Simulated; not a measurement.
Molecular dynamics of Li₃B₄H₁₆, charge -1

input.yaml

```yaml
crystal:
  lattice:
    - [7.089813, 0.0, 0.0]
    - [0.0, 4.424797, 0.0]
    - [0.0, 0.0, 6.752779]
  atoms:
    - { symbol: Li, position: [0.17367018, 0.36247319, 0.12776042] }
    - { symbol: Li, position: [0.69216281, 0.86011451, 0.85644543] }
    - { symbol: Li, position: [0.39513554, 0.55956925, 0.62959299] }
    - { symbol: B, position: [0.19637147, 0.20014001, 0.49774758] }
    - { symbol: B, position: [0.69659511, 0.72767774, 0.55970076] }
    - { symbol: B, position: [0.33623541, 0.78100379, 0.94443093] }
    - { symbol: B, position: [0.81756892, 0.27230944, -0.00511072] }
    - { symbol: H, position: [0.42433534, 0.7949653, 1.10476448] }
    - { symbol: H, position: [0.9720467, 0.34576796, 0.06144688] }
    - { symbol: H, position: [0.06462764, 0.25932471, 0.41096597] }
    - { symbol: H, position: [0.66061044, 0.56946079, 0.4189944] }
    - { symbol: H, position: [0.83160654, 0.17320646, -0.17391542] }
    - { symbol: H, position: [0.16701464, 0.83689538, 0.97751703] }
    - { symbol: H, position: [0.58131641, 0.96397646, 0.55896935] }
    - { symbol: H, position: [0.24253438, -0.03912972, 0.57549724] }
    - { symbol: H, position: [0.69742463, 0.46815082, 1.00962076] }
    - { symbol: H, position: [0.28999071, 0.51716019, -0.11818216] }
    - { symbol: H, position: [0.8359144, 0.88755622, 0.55205824] }
    - { symbol: H, position: [0.11749313, 0.32275401, 0.63303334] }
    - { symbol: H, position: [0.36004168, 0.27416996, 0.41178527] }
    - { symbol: H, position: [0.63168195, 0.56214415, 0.68585718] }
    - { symbol: H, position: [0.40839727, 0.95355855, 0.78436176] }
    - { symbol: H, position: [0.75916727, 0.09099602, 0.10944536] }
total_charge: -1
basis:
  ecutwfc: 420.0
kpoints:
  mp_grid: { grid: [2, 2, 2] }
hamiltonian:
  xc: lda
scf:
  occupations: { method: fermi_dirac, width: 0.05 }
  lower_state_search: "off"
md:
  timestep: 0.5
  n_steps: 400
  ensemble: nvt_langevin
  temperature: 910.0
  initial_velocities: maxwell_boltzmann
  seed: 77460
  friction: 0.005
```

Run as:

```bash
$ dft run input.yaml --threads 1 --pin off --max-ram 3072MiB --backend cpu --events-out ev --progress --plain --runs-dir out
```

It goes on from the last frame of an earlier run, with new velocities.

Output, in part (step lines):

```
md step     0: t =     0.00 fs  T =   870.4 K  F+E_penalty+E_count = -1456.06165925 eV  E_kin = 2.587785 eV  (8 SCF iters)
md step     1: t =     0.50 fs  T =   875.3 K  F+E_penalty+E_count = -1456.11191448 eV  E_kin = 2.602220 eV  (7 SCF iters)
md step     2: t =     1.00 fs  T =   889.9 K  F+E_penalty+E_count = -1456.16808763 eV  E_kin = 2.645571 eV  (6 SCF iters)
md step     3: t =     1.50 fs  T =   901.3 K  F+E_penalty+E_count = -1456.22306484 eV  E_kin = 2.679623 eV  (7 SCF iters)
md step     4: t =     2.00 fs  T =   931.9 K  F+E_penalty+E_count = -1456.27894520 eV  E_kin = 2.770606 eV  (7 SCF iters)
md step     5: t =     2.50 fs  T =   944.9 K  F+E_penalty+E_count = -1456.34751630 eV  E_kin = 2.809216 eV  (4 SCF iters)
md step     6: t =     3.00 fs  T =   986.4 K  F+E_penalty+E_count = -1456.42771744 eV  E_kin = 2.932432 eV  (4 SCF iters)
md step     7: t =     3.50 fs  T =   993.9 K  F+E_penalty+E_count = -1456.50951717 eV  E_kin = 2.954955 eV  (4 SCF iters)
[... lines left out ...]
md step   400: t =   200.00 fs  T =   794.5 K  F+E_penalty+E_count = -1455.97308046 eV  E_kin = 2.362025 eV  (6 SCF iters)
```

The steps, from the saved trajectory:

| time (fs) | T (K) | potential energy less start (eV) |
| --- | --- | --- |
| 0.0 | 870 | 0.000 |
| 6.5 | 1062 | -0.691 |
| 13.0 | 904 | -0.100 |
| 19.5 | 967 | -0.514 |
| 26.0 | 855 | -0.598 |
| 32.5 | 726 | -0.300 |
| 39.0 | 776 | -0.584 |
| 45.5 | 676 | -0.256 |
| 52.0 | 853 | -0.707 |
| 58.5 | 802 | -0.542 |
| 65.0 | 1015 | -0.875 |
| 71.5 | 836 | -0.486 |
| 78.0 | 827 | -0.663 |
| 84.5 | 929 | -1.036 |
| 91.0 | 883 | -0.658 |
| 97.5 | 1056 | -1.089 |
| 104.0 | 872 | -0.611 |
| 110.5 | 977 | -0.909 |
| 117.0 | 930 | -0.607 |
| 123.5 | 970 | -0.898 |
| 130.0 | 890 | -0.611 |
| 136.5 | 948 | -0.682 |
| 143.0 | 1009 | -0.884 |
| 149.5 | 1000 | -0.912 |
| 156.0 | 861 | -0.372 |
| 162.5 | 928 | -0.656 |
| 169.0 | 752 | -0.400 |
| 175.5 | 762 | -0.448 |
| 182.0 | 962 | -0.804 |
| 188.5 | 913 | -0.420 |
| 195.0 | 1173 | -0.716 |

All steps were run. A run of 0.2 ps of so small a system gives no equilibrium averages. Limits of this set-up: coarse k mesh, charged cell in a uniform background, uncorrected.

Mean squared displacements from the first frame to the last, about the centre of mass: Li 1.58 Å², B 0.77 Å², H 3.63 Å².

Last frame:

```xyz
23
Lattice="7.0898 0.0000 0.0000 0.0000 4.4248 0.0000 0.0000 0.0000 6.7528" Properties=species:S:1:pos:R:3
Li 0.694 1.274 1.371
Li 5.259 2.843 6.109
Li 2.389 3.826 3.666
B 2.060 1.562 3.927
B 5.579 3.227 3.945
B 1.925 3.232 7.792
B 5.682 0.432 0.247
H 1.972 3.854 6.740
H 5.434 0.904 1.328
H 1.825 1.027 4.993
H 4.869 2.126 3.896
H 6.364 1.124 -0.507
H 0.940 3.196 8.468
H 6.521 3.092 3.194
H 2.640 2.577 4.119
H 4.727 0.784 6.473
H 2.747 3.791 1.754
H 6.261 3.105 4.887
H 0.891 1.822 3.566
H 2.604 1.112 3.020
H 5.126 4.365 3.492
H 2.500 2.095 7.614
H 5.972 -0.701 0.716
```

The run took 8.9 min on 1 thread of Arm Neoverse V2, on a shared host, peak memory 0.42 GiB.
